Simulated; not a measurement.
# SnO2: a O vacancy, part 2 of 4

Aim: put a O vacancy into a supercell of SnO2, relax it, and see where its spin, its levels and any extra charge sit.

DFT PBE, scalar-relativistic, plane waves, PAW.

## Step 4: The neutral defect

Input file input.yaml:

```yaml
crystal:
  lattice:
    - [-4.738, -4.738, 3.1865]
    - [-4.738, 4.738, 3.1865]
    - [-9.476, 0.0, -6.373]
  atoms:
    - { symbol: Sn, position: [0.0106889771, -0.002779255, 0.0022334588], spin: 0.2 }
    - { symbol: Sn, position: [0.2478310577, 0.2496208379, 0.7486057307] }
    - { symbol: Sn, position: [0.498117777, 0.5047093859, 0.0011942065] }
    - { symbol: Sn, position: [0.5015576102, 0.4981937178, 0.501267102] }
    - { symbol: Sn, position: [0.7512670029, 0.7503401411, 0.2511978524] }
    - { symbol: Sn, position: [0.750019661, 0.7446080518, 0.7485657772] }
    - { symbol: Sn, position: [0.0001548102, -0.0003210336, 0.4998915238] }
    - { symbol: Sn, position: [0.2513858805, 0.2506569612, 0.2497179765] }
    - { symbol: Sn, position: [0.7511441839, 0.2411005483, 0.7565582412], spin: 0.2 }
    - { symbol: Sn, position: [-0.0012016648, 0.4989685239, 0.4994357857] }
    - { symbol: Sn, position: [0.2482347378, 0.7485883571, 0.7491631756] }
    - { symbol: Sn, position: [0.2535119582, 0.7524686871, 0.2494140246] }
    - { symbol: Sn, position: [0.5236877049, 0.0037868629, -0.0027350995], spin: 0.2 }
    - { symbol: Sn, position: [0.5003642621, -0.0006514654, 0.5000524641] }
    - { symbol: Sn, position: [0.7505841857, 0.2516787096, 0.2501970508] }
    - { symbol: Sn, position: [-0.0011590488, 0.5005207488, -0.000537342] }
    - { symbol: O, position: [0.0188506132, 0.3300297778, 0.6746931882] }
    - { symbol: O, position: [0.2678499781, 0.5820990933, 0.9253098711] }
    - { symbol: O, position: [0.2703573491, 0.5797401517, 0.4249402672] }
    - { symbol: O, position: [0.5234427814, 0.8292772433, 0.1763065608] }
    - { symbol: O, position: [0.5169746646, 0.8307563002, 0.6764252521] }
    - { symbol: O, position: [0.7711077126, 0.0777302136, 0.4237669155] }
    - { symbol: O, position: [0.0216356558, 0.329898879, 0.1732814479] }
    - { symbol: O, position: [0.6689085877, 0.4765240664, 0.8278479765] }
    - { symbol: O, position: [0.9183564381, 0.7299416923, 0.5732692039] }
    - { symbol: O, position: [0.1554648515, 0.9814895859, 0.8230220257] }
    - { symbol: O, position: [0.1702769531, 0.9816603556, 0.3245136341] }
    - { symbol: O, position: [0.4255818703, 0.2327962568, 0.0755768961] }
    - { symbol: O, position: [0.4194011159, 0.2294028424, 0.5740817151] }
    - { symbol: O, position: [0.6737212403, 0.4796480455, 0.3266458465] }
    - { symbol: O, position: [0.9167707703, 0.7348920151, 0.0723550028] }
    - { symbol: O, position: [0.4743160559, 0.1695901444, 0.8248672649], spin: 0.2 }
    - { symbol: O, position: [0.7300030111, 0.4143649817, 0.5795549477] }
    - { symbol: O, position: [0.9805495639, 0.66539513, 0.8237542983] }
    - { symbol: O, position: [0.9823730081, 0.6725898511, 0.323492387] }
    - { symbol: O, position: [0.2435704352, 0.9240624481, 0.0717745084] }
    - { symbol: O, position: [0.2303931948, 0.9197196394, 0.5743707669] }
    - { symbol: O, position: [0.4816372934, 0.1695728519, 0.3249020342] }
    - { symbol: O, position: [0.7291874141, 0.4234371319, 0.0766018999] }
    - { symbol: O, position: [0.8310018005, 0.0145855365, 0.6764933863] }
    - { symbol: O, position: [0.0792070617, 0.2699461595, 0.4239407808] }
    - { symbol: O, position: [0.3288395807, 0.5193944588, 0.6745425546] }
    - { symbol: O, position: [0.3282019058, 0.5218916881, 0.1754389869] }
    - { symbol: O, position: [0.5854559744, 0.7697205482, 0.923715637] }
    - { symbol: O, position: [0.5823111855, 0.7680303443, 0.4264684595] }
    - { symbol: O, position: [0.8269203252, 0.0237745652, 0.1706326245] }
    - { symbol: O, position: [0.0684548607, 0.2708506852, 0.9228832098] }
magnetization:
  spin_polarized: true
basis:
  ecutwfc: 420
  fft_grid_basis: typed
kpoints:
  mp_grid: { grid: [2, 2, 1] }
hamiltonian:
  xc: pbe
  pseudopotentials: { kind: paw }
scf:
  occupations: { method: gaussian, width: 0.05 }
output:
  forces: true
  stress: false
  eigenvalues: true
  bader: true
  write_density: true
  volumetric_format: npy
  populations: true
```

On the command line:

```
$ dft run input.yaml --threads 4 --pin off --max-ram 10240MiB --backend cpu --events-out ev --progress --plain --runs-dir out
```

The log of the run:

```text
Warning: RAYON_NUM_THREADS=4 ignored (pool sized by the plan → 4); use --threads N
Engine: dft, aarch64-unknown-linux-gnu
Pseudopotentials: kind: paw
Pseudopotential: Sn, paw, valence charge 14, recommended cutoff 420 eV (normal), Sn.paw
Pseudopotential: O, paw, valence charge 6, recommended cutoff 420 eV (normal), O.paw
Functional definition: PBE
  parameter kappa = 0.804
  parameter beta = 0.06672455060314922
  exchange = pbe_x(kappa = kappa, mu = beta*pi^2/3)
  correlation = pbe_c(beta = beta)
Crystal: 47 atoms, lattice volume = 572.261 Å³
Basis set: ecut = 420 eV, 11203 PW (Γ), exchange–correlation on 100×100×160 points (8 copies of the dense FFT grid, shifted against one another)
Bands: 253, of which v1, the nominal top of the filled ones, is band 205 counted from 1 (204 counted from 0)
Symmetry: 1 space group operations
Space group: P1 (ITA 1), of the structure as read, at distance tolerance 8.3e-5 Å
Magnetic group: BNS 1.1 (UNI 1), of the structure as read, at distance tolerance 8.3e-5 Å
k-points: 4
Non-local potential: Sn, projectors of the file, l = 0: 2, l = 1: 2, l = 2: 2, l = 3: 2
Non-local potential: O, projectors of the file, l = 0: 2, l = 1: 2, l = 2: 1
PAW form: soft (Blöchl's): semilocal exchange-correlation on the pseudo side does not see the compensation charge
PAW one-centre angular grid: Sn, 590 points (default); XC on 64 Gauss nodes
PAW one-centre angular grid: O, 110 points (default); XC on 64 Gauss nodes
Initial density: superposition of atomic densities (chi_scale 0.1, normalization cell, long waves kept (reshape's long-wave potential 0.29 eV rms))
Starting moments: Σ|m| = 0.8 μB on 4 of 47 sites
Initial wavefunctions: pseudopotential atomic-orbital guess
Functional: x = pbe(κ = 0.804, μ = 0.2195149727645171), c = pbe(β = 0.06672455060314922)
SCF iter   1: F=—  HF=-113982.309367 eV  |F-HF|=—  |Δ(HF+E_count)|=         —  Δρ=4.47e-2 (↑4.26e-2 ↓4.47e-2)  dr2=3.24e1  dr2_m=1.06e-1  M=0.000 μB ∫|m|=0.088 μB  β_m=0.30  ethr=3.10e-3  ⟨swp⟩=5.2  Hψ=7770  notcnv=0  defer=112
preconditioner: auto → Resta (q_TF=auto, 2.581 Å⁻¹)  ε∞=3.4  [insulator: Δε(μ)=1.590 eV  Ē_g=20.090 eV  σ=0.050 eV  W_gap=1.00  n_scr=150 (ndim 8)  ℏωp=31.4 eV  f_vac=0.000  D(μ)=0.00/eV (n_scr^D=0)  ε∞_Penn≈3.4]
spin=Collinear: Resta preconditioning applied to the charge; magnetization (m = ρ↑ − ρ↓) channel mixes plain (no charge-response kernel on spin).
SCF iter   2: F=—  HF=-113976.510570 eV  |F-HF|=—  |Δ(HF+E_count)|=    5.80e0  Δρ=2.83e-2 (↑2.69e-2 ↓2.83e-2)  dr2=1.14e1  dr2_m=5.34e-2  M=0.000 μB ∫|m|=0.071 μB  β_m=0.30  ethr=3.10e-3  ⟨swp⟩=2.5  Hψ=2970  notcnv=0  defer=332
SCF iter   3: F=—  HF=-113974.168306 eV  |F-HF|=—  |Δ(HF+E_count)|=    2.34e0  Δρ=1.29e-2 (↑1.25e-2 ↓1.29e-2)  dr2=1.65e0  dr2_m=2.75e-2  M=0.000 μB ∫|m|=0.056 μB  β_m=0.30  ethr=2.78e-3  ⟨swp⟩=2.2  Hψ=2498  notcnv=0  defer=332
SCF iter   4: F=—  HF=-113973.948680 eV  |F-HF|=—  |Δ(HF+E_count)|=   2.20e-1  Δρ=2.82e-3 (↑2.82e-3 ↓2.63e-3)  dr2=7.57e-2  dr2_m=1.41e-2  M=0.000 μB ∫|m|=0.043 μB  β_m=0.30  ethr=4.02e-4  ⟨swp⟩=2.8  Hψ=4018  notcnv=0  defer=334
SCF iter   5: F=—  HF=-113973.966870 eV  |F-HF|=—  |Δ(HF+E_count)|=   1.82e-2  Δρ=2.09e-3 (↑2.09e-3 ↓1.88e-3)  dr2=3.79e-2  dr2_m=7.35e-3  M=0.000 μB ∫|m|=0.034 μB  β_m=0.30  ethr=1.85e-5  ⟨swp⟩=1.0  Hψ=1690  notcnv=0  defer=334
SCF iter   6: F=—  HF=-113973.998986 eV  |F-HF|=—  |Δ(HF+E_count)|=   3.21e-2  Δρ=9.82e-4 (↑9.82e-4 ↓9.61e-4)  dr2=3.15e-3  dr2_m=3.86e-3  M=0.000 μB ∫|m|=0.026 μB  β_m=0.30  ethr=9.24e-6  ⟨swp⟩=2.0  Hψ=3343  notcnv=0  defer=334
SCF iter   7: F=—  HF=-113973.999917 eV  |F-HF|=—  |Δ(HF+E_count)|=   9.32e-4  Δρ=6.75e-4 (↑6.30e-4 ↓6.75e-4)  dr2=7.03e-4  dr2_m=2.04e-3  M=0.000 μB ∫|m|=0.020 μB  β_m=0.30  ethr=7.68e-7  ⟨swp⟩=2.0  Hψ=3041  notcnv=0  defer=334
Mixer restart at iter 7: flushing history
spin-set hold released at iteration 7 (site moments contracting): the magnetisation degrees of freedom join the quasi-Newton model from the next iteration; the mixer history was flushed
SCF iter   8: F=—  HF=-113974.000196 eV  |F-HF|=—  |Δ(HF+E_count)|=   2.79e-4  Δρ=4.82e-4 (↑4.75e-4 ↓4.82e-4)  dr2=3.75e-4  dr2_m=1.09e-3  M=0.000 μB ∫|m|=0.016 μB  β_m=0.65  ethr=1.72e-7  ⟨swp⟩=1.5  Hψ=1910  notcnv=0  defer=334
SCF iter   9: F=—  HF=-113974.000729 eV  |F-HF|=—  |Δ(HF+E_count)|=   5.33e-4  Δρ=9.00e-5 (↑4.27e-5 ↓9.00e-5)  dr2=4.76e-5  dr2_m=1.43e-5  M=0.000 μB ∫|m|=0.004 μB  β_m=0.67  ethr=9.15e-8  ⟨swp⟩=2.0  Hψ=3228  notcnv=0  defer=334
SCF iter  10: F=—  HF=-113974.001336 eV  |F-HF|=—  |Δ(HF+E_count)|=   6.07e-4  Δρ=4.54e-5 (↑4.54e-5 ↓1.94e-5)  dr2=1.50e-5  dr2_m=2.99e-6  M=0.000 μB ∫|m|=0.002 μB  β_m=0.70  ethr=1.16e-8  ⟨swp⟩=2.1  Hψ=2901  notcnv=0  defer=334
SCF iter  11: F=—  HF=-113974.001340 eV  |F-HF|=—  |Δ(HF+E_count)|=   4.22e-6  Δρ=1.30e-5 (↑8.33e-6 ↓1.30e-5)  dr2=1.36e-6  dr2_m=3.75e-7  M=0.000 μB ∫|m|=0.001 μB  β_m=0.76  ethr=3.66e-9  ⟨swp⟩=2.0  Hψ=2674  notcnv=0  defer=334
SCF iter  12: F=—  HF=-113974.001341 eV  |F-HF|=—  |Δ(HF+E_count)|=   1.23e-6  Δρ=5.45e-6 (↑5.45e-6 ↓4.82e-6)  dr2=4.60e-7  dr2_m=4.02e-9  M=0.000 μB ∫|m|=0.000 μB  β_m=0.64  ethr=3.32e-10  ⟨swp⟩=2.0  Hψ=2977  notcnv=0  defer=334
SCF iter  13: F=—  HF=-113974.001341 eV  |F-HF|=—  |Δ(HF+E_count)|=   2.16e-8  Δρ=1.18e-6 (↑1.18e-6 ↓1.05e-6)  dr2=2.25e-8  dr2_m=2.00e-9  M=0.000 μB ∫|m|=0.000 μB  β_m=0.79  ethr=2.44e-11  ⟨swp⟩=13.0  Hψ=11510  notcnv=0
SCF iter  14: F=-113974.001341 eV  HF=-113974.001341 eV  |F-HF|=6.08e-9  |Δ(HF+E_count)|=   2.05e-8  Δρ=8.45e-7 (↑7.71e-7 ↓8.45e-7)  dr2=1.22e-8  dr2_m=3.84e-10  M=0.000 μB ∫|m|=0.000 μB  ethr=5.49e-12  ⟨swp⟩=3.4  Hψ=4454  notcnv=0
SCF 1 converged in 14 iterations: F = -113974.001341 eV  dr2 = 1.22e-8
WARN: the starting moments were not kept: the SCF closed with an absolute magnetisation of 1.8e-5 μB, where they sum to 0.8 μB in size (4 sites). That is at most 0.1 of that sum. Measured as dr2_m measures the in/out step, that magnetisation stands 7.0e-11 eV from none, at or under the dr2_threshold of 1.0e-7 eV: it is no larger than a step whose dr2_m would equal this threshold. The system may hold no moment; this SCF shows only that its start led to no more than that. To try another start: raise the starting moments (crystal.atoms[].spin, magnetization.per_species, magnetization.initial_magnetization, or on a non-collinear deck that types none of these the spinor_matrix: blocks that start its atoms; where the total moment is fixed, keep their sum and leave initial_magnetization as it is; typed ones take the place of any that the run laid by itself, positive ones on a crystal's lanthanoids without a Hubbard term where scf.initial_density.shell_occupations: [] is typed) or, if the notice of its spin-set hold's release reads "site moments contracting" or "site moments show no strong build", lengthen the hold (scf.mixing.spin_hold: { on: { confirm: 4 } }). Each may lead to a state that holds a moment. A second SCF, from the converged charge density, with the starting moments and any scf.initial_density.shell_occupations laid on it anew, would have followed, and was not run: the deck does not ask for one (magnetization.retry_lost_moments is false, the default). To let it run, set magnetization.retry_lost_moments: true and run the deck again, where that key's refused combinations let it; where memory then withholds it, that run's warning says so.
SCF converged after 14 iterations
Magnetization: 0.0000 μB (205.0000 up, 205.0000 down)
Absolute magnetization: 0.0000 μB (∫|ρ↑−ρ↓|, with the PAW one-centre terms)
Spin contamination: 0.0000 ħ² per cell (⟨S²⟩ above its minimum at these occupations)
Per-site moments (μB) at R_I (Å): [(-8.31341692015978e-8, 0.8363880077559255), (1.294988066630229e-7, 0.836886513655946), (-7.717311516152932e-9, 0.8450221187875888), (-3.753528021599229e-9, 0.8470767739859419), (-1.1386594888763312e-8, 0.8367734630011022), (-6.955119155542144e-9, 0.8444200191768289), (-1.5013345548279013e-9, 0.8423696829812141), (-2.060479150017543e-9, 0.844374769967165), (1.1960936009230907e-7, 0.8475640930113628), (-1.0973405053161009e-8, 0.8417935588174041), (-5.251587829817636e-9, 0.8398988538178076), (-1.1390689012709469e-8, 0.8413722998916445), (3.0273799732137893e-8, 0.8515093436185014), (-1.3751957248279368e-9, 0.8406987287464215), (-6.485768786327393e-9, 0.8414079775707367), (-8.63691557999881e-9, 0.8466547152563608), (4.028079465355681e-7, 0.8373815542424772), (4.656292707406969e-8, 0.8462081297784446), (-1.0607829386592468e-8, 0.8501285701122108), (2.726846503618682e-7, 0.8367734630011022), (2.9485276877354266e-8, 0.8444200191768289), (1.3607658178685285e-8, 0.8435051832972961), (3.377377434484815e-8, 0.8463335595517002), (3.437433291769585e-7, 0.8472240676309434), (6.599257858208405e-8, 0.8426839804965136), (3.4007778066674194e-7, 0.842575326188269), (1.458556156913019e-8, 0.8413722998916445), (1.2562409022836453e-7, 0.8475827695345164), (1.0416646489302432e-7, 0.8406987287464215), (1.4653044014169941e-8, 0.8414079775707367), (2.068239422256952e-7, 0.8440664438910785), (-4.874669464730483e-6, 0.836886513655946), (2.3877658712570237e-7, 0.848086829122041), (5.575630043391145e-8, 0.8450719920957493), (7.689984998540789e-9, 0.8388060306325605), (4.3452193250483944e-7, 0.8363880077559255), (3.893991296684401e-8, 0.8423696829812141), (1.945122985192221e-8, 0.844374769967165), (3.633321632246247e-8, 0.8466547152563608), (2.6724879508060523e-7, 0.8475640930113628), (5.970036377482055e-9, 0.8417935588174041), (9.267312378668292e-8, 0.8398988538178076), (6.923526206316667e-8, 0.8418409804927511), (2.1545065836715595e-7, 0.8450221187875888), (1.0124900458845117e-8, 0.8430637579164043), (2.6149043773779724e-7, 0.8448723461994178), (3.084596599560775e-7, 0.8407746532393567)]
Free energy (F): -113974.001341 eV
Harris-Foulkes:  -113974.001341 eV  (|F-HF|=6.08e-9)
Internal energy: -113974.001341 eV  (E = F + TS)
E sigma→0 (E₀):  -113974.001341 eV
Fermi energy:    11.176237 eV
--- Per-component energies (eV) ---
  E_band       = -971.268565
  E_kinetic    = 8500.404722
  E_local      = -22918.531853  (includes V_loc(G=0)·N_el)
  E_nonlocal   = 1027.963092
  E_hartree    = 11960.731793
  E_xc         = -8367.787208
  E_vxc        = -4419.850312  (∫ρ·V_xc dr)
  E_paw        = -71273.840737  (= ΣΔE_a)
  E_vpaw       = -7082.785992  (= ΣTr[D̂ρ^β])
  E_aug_tail   = 0.077239  (compensation charges beyond the density's cutoff)
  E_ewald      = -32903.018389
  E_smearing   = -0.000000  (= −TS)
  E_closure    = -0.000000  (closes the sum)
  Σ components = -113974.001341   (vs F -113974.001341, Δ=0.00e0)
--- Forces (eV/Å), atoms counted from 1 ---
  atom   1  Sn    -0.01700675    -0.02938806     0.02079952
  atom   2  Sn    -0.00409311    -0.00026532    -0.00467382
  atom   3  Sn     0.00102027    -0.01421770     0.01131180
  atom   4  Sn    -0.00240475    -0.00053864    -0.01050743
  atom   5  Sn    -0.00056405    -0.00683121    -0.00248700
  atom   6  Sn    -0.01229612     0.00754177     0.02170940
  atom   7  Sn     0.00332341    -0.00283502     0.00365829
  atom   8  Sn    -0.00152476     0.00728759    -0.00511395
  atom   9  Sn     0.00835539     0.01658854    -0.00365030
  atom  10  Sn    -0.01852178    -0.00702986    -0.02665791
  atom  11  Sn    -0.01054075     0.00433301     0.00734920
  atom  12  Sn    -0.00561792    -0.00417038    -0.01474415
  atom  13  Sn    -0.03682597    -0.03486565     0.03396615
  atom  14  Sn     0.00664423    -0.00546866    -0.00481181
  atom  15  Sn     0.00100434     0.00039255    -0.00259121
  atom  16  Sn    -0.00015554     0.00172938    -0.00113185
  atom  17  O      0.00526090    -0.01004358     0.04152139
  atom  18  O      0.00124571    -0.00018218     0.00091412
  atom  19  O      0.00040061    -0.00332452     0.01192742
  atom  20  O      0.00136242    -0.00049826    -0.01593373
  atom  21  O      0.01059349     0.00235938    -0.00842441
  atom  22  O      0.00072051    -0.00017994     0.00466881
  atom  23  O      0.01400463     0.00612179     0.00081219
  atom  24  O     -0.00222624    -0.00847966    -0.02769287
  atom  25  O      0.00173793    -0.00683582     0.00108105
  atom  26  O      0.00432517    -0.00333140    -0.00747958
  atom  27  O      0.00326851     0.00126028    -0.00389070
  atom  28  O     -0.00562588     0.02304920     0.00737197
  atom  29  O     -0.00519693     0.01273355     0.00672229
  atom  30  O     -0.00849335     0.00261494     0.00478625
  atom  31  O      0.00679936    -0.00370086    -0.00561776
  atom  32  O      0.02804370     0.00451228    -0.00133545
  atom  33  O     -0.00184839     0.00439423    -0.00222942
  atom  34  O     -0.01190001     0.01334314    -0.00418927
  atom  35  O      0.00337237     0.00329896     0.00660091
  atom  36  O      0.01934074     0.02340299    -0.01313833
  atom  37  O      0.00268599     0.00017160    -0.00059694
  atom  38  O     -0.00606204    -0.00764878     0.01045745
  atom  39  O     -0.00813076     0.01336372    -0.00505938
  atom  40  O      0.00775357    -0.00452953     0.00584593
  atom  41  O      0.00462601    -0.00153096    -0.00199097
  atom  42  O     -0.00010161    -0.00363574     0.00477536
  atom  43  O     -0.00391742     0.00431877     0.00962007
  atom  44  O      0.02587837    -0.00913477    -0.01882372
  atom  45  O     -0.00044231    -0.00104844    -0.00124171
  atom  46  O      0.00039431     0.00398242    -0.01414587
  atom  47  O      0.00133529     0.01291549    -0.00774278
  max |Σ_I F_I| component: 2.78e-6 eV/Å
--- Band table (eV; the first three rows and the last of 8) ---
[... 4 lines left out ...]
--- Löwdin populations: 47 sites ---
  site symbol       q [e]    m [muB]
     0     Sn     12.4048    -0.0000
     1     Sn     12.2693     0.0000
     2     Sn     12.2602     0.0000
     3     Sn     12.2594     0.0000
     4     Sn     12.2558    -0.0000
     5     Sn     12.2581     0.0000
     6     Sn     12.2572     0.0000
     7     Sn     12.2569     0.0000
     8     Sn     12.5307     0.0000
     9     Sn     12.2629    -0.0000
    10     Sn     12.2545     0.0000
    11     Sn     12.2654    -0.0000
    12     Sn     12.5976    -0.0000
    13     Sn     12.2538     0.0000
    14     Sn     12.2562    -0.0000
    15     Sn     12.2560    -0.0000
    16      O      6.8008     0.0000
    17      O      6.8107     0.0000
    18      O      6.8102    -0.0000
    19      O      6.8000     0.0000
    20      O      6.8086     0.0000
    21      O      6.8065     0.0000
    22      O      6.8094     0.0000
    23      O      6.8041     0.0000
    24      O      6.8072     0.0000
    25      O      6.7988     0.0000
    26      O      6.8097     0.0000
    27      O      6.8047     0.0000
    28      O      6.8089     0.0000
    29      O      6.8104     0.0000
    30      O      6.7998     0.0000
    31      O      6.8068    -0.0000
    32      O      6.8089     0.0000
    33      O      6.8120     0.0000
    34      O      6.8082     0.0000
    35      O      6.8118     0.0000
    36      O      6.8097     0.0000
    37      O      6.8097     0.0000
    38      O      6.8128     0.0000
    39      O      6.8015     0.0000
    40      O      6.8082    -0.0000
    41      O      6.8106     0.0000
    42      O      6.8094     0.0000
    43      O      6.8053     0.0000
    44      O      6.8093     0.0000
    45      O      6.7977     0.0000
    46      O      6.8009     0.0000
  spilling = 0.005095 (of n_electrons = 410.000000)
--- Bader charges: 47 sites ---
  site symbol  charge [e]  shift [e]    m [muB]
     0     Sn      2.2681     0.0144     0.0000
     1     Sn      2.4858     0.0156     0.0000
     2     Sn      2.4991     0.0162     0.0000
     3     Sn      2.5010     0.0159     0.0000
     4     Sn      2.5003     0.0159     0.0000
     5     Sn      2.4998     0.0162     0.0000
     6     Sn      2.5003     0.0158     0.0000
     7     Sn      2.5014     0.0161     0.0000
     8     Sn      2.0686     0.0118     0.0000
     9     Sn      2.4985     0.0156     0.0000
    10     Sn      2.5033     0.0161     0.0000
    11     Sn      2.5007     0.0158     0.0000
    12     Sn      1.9578     0.0107     0.0000
    13     Sn      2.5043     0.0159     0.0000
    14     Sn      2.5004     0.0159     0.0000
    15     Sn      2.5012     0.0162     0.0000
    16      O     -1.2417     0.0078     0.0000
    17      O     -1.2571     0.0079     0.0000
    18      O     -1.2542     0.0075     0.0000
    19      O     -1.2421     0.0079     0.0000
    20      O     -1.2541     0.0080     0.0000
    21      O     -1.2508     0.0080     0.0000
    22      O     -1.2551     0.0079     0.0000
    23      O     -1.2471     0.0078     0.0000
    24      O     -1.2529     0.0081     0.0000
    25      O     -1.2436     0.0078     0.0000
    26      O     -1.2555     0.0081     0.0000
    27      O     -1.2459     0.0077     0.0000
    28      O     -1.2543     0.0081     0.0000
    29      O     -1.2574     0.0081     0.0000
    30      O     -1.2457     0.0077     0.0000
    31      O     -1.2322     0.0072     0.0000
    32      O     -1.2574     0.0075     0.0000
    33      O     -1.2563     0.0083     0.0000
    34      O     -1.2538     0.0078     0.0000
    35      O     -1.2657     0.0073     0.0000
    36      O     -1.2550     0.0082     0.0000
    37      O     -1.2544     0.0080     0.0000
    38      O     -1.2573     0.0082     0.0000
    39      O     -1.2424     0.0076     0.0000
    40      O     -1.2540     0.0081     0.0000
    41      O     -1.2566     0.0081     0.0000
    42      O     -1.2557     0.0082     0.0000
    43      O     -1.2479     0.0078     0.0000
    44      O     -1.2558     0.0081     0.0000
    45      O     -1.2427     0.0076     0.0000
    46      O     -1.2459     0.0078     0.0000
  estimated error of the sums over rays = 3.8e-4 e
```

It took 2.1 min on 4 threads of Arm Neoverse V2, shared host; peak memory 2.9 GiB.

Density of the defect cell less that of the perfect one in a lattice plane of the grid's cell (edges 7.42 and 11.42 Å, at 0.750 of the third edge), which holds Sn and O.

Ten even steps from '0' (-5.12 e/Å³) to '9' (1.32 e/Å³):
```
5037777777777777
6126777777777777
7777877777777777
7789987777887777
7789767777897677
7777667777788777
7777778777777777
7777788777777777
7777788777777777
7777777777777777
7787777777777777
7777777777777777
7777777777777777
7777887877788877
7777788777777877
7777787777777777
7887777777777777
7777777777777777
7777777777777777
7777777777777777
```
Columns run along the first of these edges and rows up along the second, over one cell in 16 and 20 even steps from the bottom left corner. Atoms in the plane (fractional): Sn at (0.75, 0.25), Sn at (0.74, 0.75), Sn at (0.24, 0.76), Sn at (0.25, 0.25), O at (0.41, 0.58).

(Continued in part 3 of 4.)
